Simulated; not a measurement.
# NiSbS: from the listed structure to its properties, part 3 of 4

The task, for NiSbS: find the equilibrium cell and see whether it has a gap, which orbitals make up the states near it and how charge is shared.

DFT r2SCAN, scalar-relativistic, plane waves, PAW.

## (4) Full relaxation

The input, input.yaml:

```yaml
crystal:
  lattice:
    - [5.9346377049, 0.0, 0.0]
    - [0.0, 5.9346377049, 0.0]
    - [0.0, 0.0, 5.9346377049]
  atoms:
    - { symbol: Ni, position: [0.9828245216, 0.9828245216, 0.9828245216] }
    - { symbol: Ni, position: [0.5171754784, 0.0171754784, 0.4828245216] }
    - { symbol: Ni, position: [0.4828245216, 0.5171754784, 0.0171754784] }
    - { symbol: Ni, position: [0.0171754784, 0.4828245216, 0.5171754784] }
    - { symbol: Sb, position: [0.6275600668, 0.6275600668, 0.6275600668] }
    - { symbol: Sb, position: [0.8724399332, 0.3724399332, 0.1275600668] }
    - { symbol: Sb, position: [0.1275600668, 0.8724399332, 0.3724399332] }
    - { symbol: Sb, position: [0.3724399332, 0.1275600668, 0.8724399332] }
    - { symbol: S, position: [0.3811056921, 0.3811056921, 0.3811056921] }
    - { symbol: S, position: [0.1188943079, 0.6188943079, 0.8811056921] }
    - { symbol: S, position: [0.8811056921, 0.1188943079, 0.6188943079] }
    - { symbol: S, position: [0.6188943079, 0.8811056921, 0.1188943079] }
basis:
  ecutwfc: 500
kpoints:
  mp_grid: { grid: [6, 6, 6] }
hamiltonian:
  xc: r2scan
scf:
  occupations: { method: gaussian, width: 0.1 }
output:
  forces: true
  stress: true
  eigenvalues: true
  write_density: true
  write_potential: true
  elf: true
  volumetric_format: npy
relax:
  adjacent_minimum: "off"
  f_tol: 0.005
  max_steps: 80
  cell: { stress_tol: 0.05 }
```

Run with:

```sh
$ dft run input.yaml --threads 8 --pin off --max-ram 22528MiB --backend cpu --events-out ev --progress --plain --runs-dir out
```

The log of the run:

```text
Warning: RAYON_NUM_THREADS=8 ignored (pool sized by the plan → 8); use --threads N
Engine: dft, x86_64-unknown-linux-gnu
Pseudopotentials: kind: paw
Pseudopotential: Ni, paw, valence charge 18, recommended cutoff 500 eV (meta_gga), Ni.paw
Pseudopotential: Sb, paw, valence charge 15, recommended cutoff 500 eV (meta_gga), Sb.paw
Pseudopotential: S, paw, valence charge 6, recommended cutoff 500 eV (meta_gga), S.paw
Functional definition: r2SCAN
  parameter k0 = 0.174
  parameter k1 = 0.065
  parameter a1 = 4.9479
  exchange = r2scan_x(k0 = k0, k1 = k1, a1 = a1)
  correlation = r2scan_c
Crystal: 12 atoms, lattice volume = 209.017 Å³
Basis set: ecut = 500 eV, 5377 PW (Γ), exchange–correlation on 180×180×180 points (64 copies of the dense FFT grid, shifted against one another)
Bands: 94, of which v1, the nominal top of the filled ones, is band 78 counted from 1 (77 counted from 0)
Symmetry: 12 space group operations
Space group: P213 (ITA 198), of the structure as read, at distance tolerance 5.9e-5 Å
k-points: 24 of 216 (time reversal used)
Non-local potential: Ni, projectors of the file, l = 0: 3, l = 1: 2, l = 2: 3, l = 3: 1
Non-local potential: Sb, projectors of the file, l = 0: 2, l = 1: 2, l = 2: 2, l = 3: 2
Non-local potential: S, projectors of the file, l = 0: 2, l = 1: 2, l = 2: 2
PAW form: soft (Blöchl's): semilocal exchange-correlation on the pseudo side does not see the compensation charge
PAW frozen core: Ni, regenerated for the run's functional (the file was generated under x = pbe(κ = 0.804, μ = 0.2195149727645171), c = pbe(β = 0.06672455060314922))
PAW frozen core: Sb, regenerated for the run's functional (the file was generated under x = pbe(κ = 0.804, μ = 0.2195149727645171), c = pbe(β = 0.06672455060314922))
PAW frozen core: S, regenerated for the run's functional (the file was generated under x = pbe(κ = 0.804, μ = 0.2195149727645171), c = pbe(β = 0.06672455060314922))
PAW one-centre angular grid: Ni, 590 points (default); XC on 160 Gauss nodes
PAW one-centre angular grid: Sb, 590 points (default); XC on 160 Gauss nodes
PAW one-centre angular grid: S, 302 points (default); XC on 160 Gauss nodes
Initial density: superposition of atomic densities (neutral atoms: chi_scale 0, normalization atom), corrected by the library's trained network
Initial wavefunctions: pseudopotential atomic-orbital guess
Functional: x = r2scan, c = r2scan; τ floored in thin density (d = 2e-4 eV/Å³)
SCF iter   1: F=—  HF=-53004.844649 eV  |F-HF|=—  |Δ(HF+E_count)|=         —  Δρ=2.32e-2  dr2=9.16e-1  dr2_τ=2.01e-1  ethr=1.77e-3  ⟨swp⟩=6.4  Hψ=8765  notcnv=0  defer=49
preconditioner: auto → Kerker (q_TF=auto, 2.598 Å⁻¹)  [metal: Δε(μ)=0.022 eV  Ē_g=8.453 eV  σ=0.100 eV  W_gap=0.12  n_scr=80 (ndim 8)  ℏωp=23.5 eV  f_vac=0.000  D(μ)=4.52/eV (n_scr^D=26)]
SCF iter   2: F=—  HF=-53005.279947 eV  |F-HF|=—  |Δ(HF+E_count)|=   4.35e-1  Δρ=2.96e-2  dr2=1.19e0  dr2_τ=8.48e-3  ethr=5.87e-4  ⟨swp⟩=2.7  Hψ=3610  notcnv=0  defer=172
SCF iter   3: F=—  HF=-53005.144853 eV  |F-HF|=—  |Δ(HF+E_count)|=   1.35e-1  Δρ=4.58e-3  dr2=1.92e-2  dr2_τ=6.72e-4  ethr=5.87e-4  ⟨swp⟩=2.0  Hψ=2784  notcnv=0  defer=172
SCF iter   4: F=—  HF=-53005.145598 eV  |F-HF|=—  |Δ(HF+E_count)|=   7.46e-4  Δρ=4.06e-3  dr2=2.28e-2  dr2_τ=3.63e-4  ethr=1.23e-5  ⟨swp⟩=2.0  Hψ=4135  notcnv=0  defer=172
SCF iter   5: F=—  HF=-53005.145204 eV  |F-HF|=—  |Δ(HF+E_count)|=   3.94e-4  Δρ=1.17e-3  dr2=1.99e-3  dr2_τ=3.08e-5  ethr=1.23e-5  ⟨swp⟩=1.2  Hψ=2126  notcnv=0  defer=172
SCF iter   6: F=—  HF=-53005.145403 eV  |F-HF|=—  |Δ(HF+E_count)|=   1.99e-4  Δρ=6.28e-4  dr2=5.75e-4  dr2_τ=2.50e-6  ethr=1.28e-6  ⟨swp⟩=2.0  Hψ=3388  notcnv=0  defer=172
SCF iter   7: F=—  HF=-53005.145411 eV  |F-HF|=—  |Δ(HF+E_count)|=   7.92e-6  Δρ=2.61e-4  dr2=1.06e-4  dr2_τ=5.36e-7  ethr=3.69e-7  ⟨swp⟩=1.0  Hψ=2086  notcnv=0  defer=172
SCF iter   8: F=—  HF=-53005.145404 eV  |F-HF|=—  |Δ(HF+E_count)|=   6.62e-6  Δρ=2.40e-5  dr2=9.41e-7  dr2_τ=1.71e-8  ethr=6.77e-8  ⟨swp⟩=2.0  Hψ=3040  notcnv=0  defer=172
SCF iter   9: F=—  HF=-53005.145326 eV  |F-HF|=—  |Δ(HF+E_count)|=   7.79e-5  Δρ=7.78e-6  dr2=9.19e-8  dr2_τ=2.37e-9  ethr=6.41e-11  ⟨swp⟩=13.5  Hψ=19447  notcnv=0
SCF iter  10: F=-53005.145326 eV  HF=-53005.145326 eV  |F-HF|=2.20e-8  |Δ(HF+E_count)|=   3.00e-8  Δρ=3.98e-6  dr2=2.72e-8  dr2_τ=2.81e-10  ethr=5.89e-11  ⟨swp⟩=6.0  Hψ=14494  notcnv=0
SCF 1 converged in 10 iterations: F = -53005.145326 eV  dr2 = 2.72e-8
relax step   1: F+E_penalty+E_count = -53005.14532626 eV  Δ(F+E_penalty+E_count) = +0.000e0 eV  max|allowed force component| = 8.975e-3 eV/Å  Δτ_max = 0.0000 Å  P = -0.088 GPa  Ω = 209.017 Å³  (10 SCF iters, dr2 threshold 1.00e-7 eV, accepted)
[... 14 lines left out ...]
relax step   2: F+E_penalty+E_count = -53005.14554980 eV  Δ(F+E_penalty+E_count) = -2.235e-4 eV  max|allowed force component| = 4.750e-3 eV/Å  Δτ_max = 0.0045 Å  P = +0.035 GPa  Ω = 208.836 Å³  energy of the carried Pulay correction = +7.303e-5 eV  (8 SCF iters, dr2 threshold 1.93e-8 eV, accepted)
[... 11 lines left out ...]
relax step   3: F+E_penalty+E_count = -53005.14544738 eV  Δ(F+E_penalty+E_count) = +1.024e-4 eV  max|allowed force component| = 4.747e-3 eV/Å  Δτ_max = 0.0000 Å  P = +0.035 GPa  Ω = 208.836 Å³  stress off target by 3.50e-2 GPa  SCF on the basis re-selected at this cell (its energy is not comparable with the rows above)  (6 SCF iters)
basis re-selected at this cell: Δ(F+E_penalty+E_count) = +1.024e-4 eV, ΔP = -0.000 GPa vs the last step (what re-selecting the basis moved, of the pressure what is left beyond the Pulay correction that the steps carried, after the strain that the cell walked since its last selection, with what the two solves' SCF thresholds leave and, on support functions, any second-order correction that the steps lacked; it is no measure of the basis error at this ecutwfc). This SCF's stress stands 3.50e-2 GPa from its target on what of the cell is left free (relax.cell.stress_tol is 5.00e-2 GPa) and its largest allowed force component is 4.75e-3 eV/Å (relax.f_tol is 5.00e-3 eV/Å): within both
SCF converged after 6 iterations
Free energy (F): -53005.145447 eV
Harris-Foulkes:  -53005.145447 eV  (|F-HF|=1.46e-11)
Internal energy: -53005.121518 eV  (E = F + TS)
E sigma→0 (E₀):  -53005.133483 eV
Entropy (-TS):   -0.023930 eV (-1.994 meV/atom)
Fermi energy:    12.796960 eV
--- Per-component energies (eV) ---
  E_band       = -2074.972744
  E_kinetic    = 2391.662370
  E_local      = -24386.844517  (includes V_loc(G=0)·N_el)
  E_nonlocal   = 4143.473082
  E_hartree    = 10637.199631
  E_xc         = -1193.242218
  E_vxc        = -1257.978516  (∫ρ·V_xc dr)
  E_paw        = -27438.249620  (= ΣΔE_a)
  E_vpaw       = -4318.595651  (= ΣTr[D̂ρ^β])
  E_aug_tail   = 0.000954  (compensation charges beyond the density's cutoff)
  E_vtau       = 78.908916  (kinetic-family band-sum trace: ∫τ·v_τ [+ j·A + Jᵃ·Aᵃ] dr)
  E_ewald      = -17159.506006
  E_core_change = 0.384807  (= ΣΔE_core)
  E_smearing   = -0.023930  (= −TS)
  E_closure    = 0.000000  (closes the sum)
  Σ components = -53005.145447   (vs F -53005.145447, Δ=0.00e0)
--- Forces (eV/Å), atoms counted from 1 ---
  atom   1  Ni     0.00339936     0.00339936     0.00339936
  atom   2  Ni    -0.00339936    -0.00339936     0.00339936
  atom   3  Ni     0.00339936    -0.00339936    -0.00339936
  atom   4  Ni    -0.00339936     0.00339936    -0.00339936
  atom   5  Sb     0.00265796     0.00265796     0.00265796
  atom   6  Sb    -0.00265796    -0.00265796     0.00265796
  atom   7  Sb     0.00265796    -0.00265796    -0.00265796
  atom   8  Sb    -0.00265796     0.00265796    -0.00265796
  atom   9  S      0.00474713     0.00474713     0.00474713
  atom  10  S     -0.00474713    -0.00474713     0.00474713
  atom  11  S      0.00474713    -0.00474713    -0.00474713
  atom  12  S     -0.00474713     0.00474713    -0.00474713
  max |Σ_I F_I| component: 3.64e-17 eV/Å
--- Stress (GPa, compression-positive) ---
        0.035003       0.000000       0.000000
        0.000000       0.035003       0.000000
        0.000000       0.000000       0.035003
  P = ⅓ Tr σ = 0.0350 GPa (0.350 kbar)
--- Band table (eV; the first three rows and the last of 24) ---
  k-point 0: bands = ["-94.3529", "-94.3528", "-94.3528", "-94.3528", "-53.2949", "-53.2949", "-53.2949", "-53.2947", "-53.2947", "-53.2947", "-53.2947", "-53.2947", "-53.2712", "-53.2712", "-53.2712", "-53.2712", "-17.5791", "-17.5698", "-17.5698", "-17.5698", "-17.5240", "-17.5240", "-17.5240", "-17.5159", "-17.5159", "-17.5066", "-17.5066", "-17.5066", "-17.4278", "-17.4278", "-17.4278", "-17.4144", "-17.4144", "-17.4144", "-17.3999", "-17.3999", "-3.0736", "-1.4892", "-1.4892", "-1.4892", "2.6538", "2.6538", "2.6538", "3.2612", "6.5539", "6.5539", "6.5539", "7.3876", "7.3876", "7.3876", "7.7983", "7.7983", "8.0102", "8.0102", "8.0102", "8.9689", "9.0002", "9.0002", "9.0002", "9.5944", "9.5944", "10.4139", "10.4139", "10.4139", "10.5639", "10.5639", "10.5639", "10.5915", "10.5915", "10.7505", "10.8873", "10.8873", "10.8873", "11.2438", "11.2438", "11.2438", "12.1604", "12.1604", "12.1604", "13.8150", "14.4246", "14.4246", "14.4246", "15.5456", "15.5456", "16.5264", "16.5264", "16.5264", "19.1170", "19.1170", "19.1170", "19.5252", "19.8707", "19.8707"]
[... 3 lines left out ...]
--- Relaxed structure (2 steps of the walk, 2 accepted, 1 SCFs on fresh bases) ---
  F+E_penalty+E_count = -53005.14544738 eV   max|allowed force component| = 4.747e-3 eV/Å   (the final SCF, on the basis selected at the relaxed cell)
  cell:  # Å, volume = 208.8361 Å³
    - [5.932920770034981, -2.5679065925163143e-34, -4.49383653690355e-34]
    - [-2.5679065925163143e-34, 5.932920770034981, 0.0]
    - [-4.49383653690355e-34, 0.0, 5.932920770034981]
  atoms:
    - { symbol: Ni, position: [0.9830746724386614, 0.9830746724386614, 0.9830746724386614] }
    - { symbol: Ni, position: [0.5169253275613385, 0.016925327561338493, 0.4830746724386615] }
    - { symbol: Ni, position: [0.4830746724386615, 0.5169253275613385, 0.016925327561338493] }
    - { symbol: Ni, position: [0.016925327561338493, 0.4830746724386615, 0.5169253275613385] }
    - { symbol: Sb, position: [0.627118259151114, 0.627118259151114, 0.627118259151114] }
    - { symbol: Sb, position: [0.8728817408488859, 0.372881740848886, 0.12711825915111402] }
    - { symbol: Sb, position: [0.12711825915111402, 0.8728817408488859, 0.372881740848886] }
    - { symbol: Sb, position: [0.372881740848886, 0.12711825915111402, 0.8728817408488859] }
    - { symbol: S, position: [0.38082254243480795, 0.38082254243480795, 0.38082254243480795] }
    - { symbol: S, position: [0.11917745756519198, 0.6191774575651919, 0.880822542434808] }
    - { symbol: S, position: [0.880822542434808, 0.11917745756519198, 0.6191774575651919] }
    - { symbol: S, position: [0.6191774575651919, 0.880822542434808, 0.11917745756519198] }
```

It took 2.3 min on 8 threads of an x86-64 CPU, shared host; peak memory 1.8 GiB.

The steps of the relaxation:

| step | E - E(step 1) (eV/cell) | largest force component (eV/Å) | pressure (GPa) | volume (Å³) |
| --- | --- | --- | --- | --- |
| 1 | 0.0000 | 0.0090 | -0.09 | 209.02 |
| 2 | -0.0002 | 0.0047 | 0.04 | 208.84 |
| 3 | -0.0001 | 0.0047 | 0.04 | 208.84 |

Step 1 is the start. Step 3 repeats the geometry before it on a plane-wave basis chosen anew for that cell, so its energy need not be comparable with the rows above.

|  | before | after | change |
| --- | --- | --- | --- |
| a (Å) | 5.935 | 5.933 | 0.0 % |
| b (Å) | 5.935 | 5.933 | 0.0 % |
| c (Å) | 5.935 | 5.933 | 0.0 % |
| volume (Å³/atom) | 17.42 | 17.40 | -0.1 % |
| shortest distance (Å) | 2.384 | 2.384 | 0.0 % |
| space group (0.01 Å) | P2_13 | P2_13 | same |

The run keeps the 12 symmetry operations of the start, so it could not have lowered the symmetry.

Density in a lattice plane of the grid's cell (edges 5.93 and 5.93 Å, at 0.119 of the third edge), which holds Sb and S.

Values in e/Å³, 12 rows by 12 columns:
```
 0.68  0.37  0.39  1.38 10.42  9.62  1.03  0.22  0.08  0.09  0.19  0.47
 0.28  0.21  0.31  1.43 11.27 10.42  1.10  0.22  0.08  0.12  0.26  0.34
 0.48  0.19  0.17  0.47  1.42  1.38  0.50  0.19  0.14  0.36  0.81  0.90
 0.87  0.25  0.10  0.16  0.31  0.40  0.34  0.21  0.26  0.80  0.92  0.84
 0.93  0.27  0.09  0.10  0.18  0.41  0.91  0.55  0.35  0.92  0.86  0.69
 0.56  0.21  0.10  0.11  0.20  0.88  4.14  1.95  0.34  0.51  0.88  0.92
 0.22  0.15  0.12  0.14  0.22  0.56  1.85  1.03  0.22  0.18  0.25  0.27
 0.11  0.12  0.12  0.12  0.15  0.22  0.28  0.21  0.11  0.08  0.08  0.10
 0.13  0.12  0.10  0.08  0.08  0.10  0.12  0.12  0.10  0.08  0.10  0.12
 0.22  0.15  0.10  0.08  0.07  0.08  0.11  0.14  0.13  0.13  0.18  0.23
 0.48  0.26  0.17  0.17  0.22  0.22  0.19  0.17  0.15  0.16  0.25  0.43
 1.14  0.45  0.30  0.49  1.10  1.03  0.42  0.20  0.12  0.13  0.26  0.73
```
Columns run along the first of these edges and rows up along the second, over one cell in 12 and 12 even steps from the bottom left corner. Atoms in the plane (fractional): Sb at (0.37, 0.87), S at (0.88, 0.62).

ELF in the same plane.

Ten even steps from ' ' (0.00) to '@' (0.88):
```
::::::==**++--::    ..::------....  ....::::::::
..::::==**==--        ..------..      ..........
....::==++==--        ..------..    ..--------::
==--::--====--::      ::--==--..  ::==##%%%%%%**
%%++--::--====----::--====++--..::==##@@@@@@@@@@
@@##==....--========++++**++--::==##@@@@%%##%%@@
%%%%++::  ..--==++++++====--::::++%%@@%%--..::**
%%%%++::    ..::----::::::::....==%%@@%%::  ..**
@@%%++::..  ....::::::::::::::..--##@@@@##==++%%
%%##==::......::....::::----::....++%%@@@@%%%%@@
**==--......::::::....::::::::::..--**##########
--::::....::::::::::....::::::::..::::--======--
....::::::::::::::::............................
..::::::::........::..............          ....
::::::::::....    ..................  ......::::
------::::..            ....::::::......::--====
------::::::..............::::::::....::--======
::::::::----------::::::::----::::::::--====----
::::::::==++++==--------------::::..::------::::
::::::--++**====--------------::......::::::::::
```
Columns run along the first of these edges and rows up along the second, over one cell in 24 and 20 even steps from the bottom left corner. Atoms in the plane (fractional): Sb at (0.37, 0.87), S at (0.88, 0.62).

Both are smooth fields of the valence electrons: close to the nuclei they are not physical.

The highest ELF values outside the cores: 0.89 in the shell around S, 0.8 Å from S; 0.87 on the S–Sb line, 0.9 Å from S; 0.58 between the atoms, 1.3 Å from Sb.

[end of part 3 of 4]
